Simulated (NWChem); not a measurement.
# BrF (bromine fluoride) at r2SCAN/cc-pVTZ

Aim: energy and gradient of BrF (bromine fluoride). 

Program for the calculation: NWChem 7.3.0.

5 further runs of the same task are left out: 3 that didn't finish, 2 set aside as unsound or not needed. Runs told in other sessions of the task aren't counted.

**1. The structure to begin with**

BrF has 2 atoms, charge 0, and is taken as a singlet. SMILES: `FBr`. The coordinates come from a PBE0-D4/def2-TZVP relaxation.

Bond lengths: F1–Br2 1.754 Å.

**2. Energy and forces at r2SCAN/cc-pVTZ**

Input file mymol.nw:

```
start mymol
memory 2200 mb
geometry noautosym nocenter noautoz
  F     0.000000    0.000000    0.023210
  Br    0.000000    0.000000    1.776730
end
basis "ao basis" spherical bse
  * library cc-pVTZ
end
dft
  xc r2scan
  mult 1
  grid xfine
  convergence energy 1e-08
  iterations 100
  mulliken
end
task dft gradient
```

On the command line:

```console
nwchem mymol.nw > mymol.out
```

Q: Predict the results. Wanted: total energy; dipole moment; HOMO energy; LUMO energy; HOMO–LUMO gap; largest force on an atom.

Answer, from the run:

At r2SCAN/cc-pVTZ:

| quantity | value |
| --- | --- |
| total energy | -2673.95909 Eh |
| dipole moment | 1.24 D |
| HOMO energy | -7.67 eV |
| LUMO energy | -4.29 eV |
| HOMO–LUMO gap | 3.38 eV |
| largest force on an atom | 0.377 eV/Å |

**Reading.** The run may have ended on a state above the lowest. The largest force is 0.38 eV/Å: the shape isn't a stationary point for this species at this level. The SCF solution is unstable: a lower one exists. The measured dipole moment is 1.42 D (NIST CCCBDB); the computed value is 0.18 D (13 %) too low.

**Sources of the measured values.**

From NIST CCCBDB, for the gas: dipole moment 1.42 D.

Cost: the NWChem run behind this (2 atoms in its input) took 2 min on one thread of Intel Xeon Platinum 8375C (Ice Lake). The host was shared with other jobs, which can slow a run.
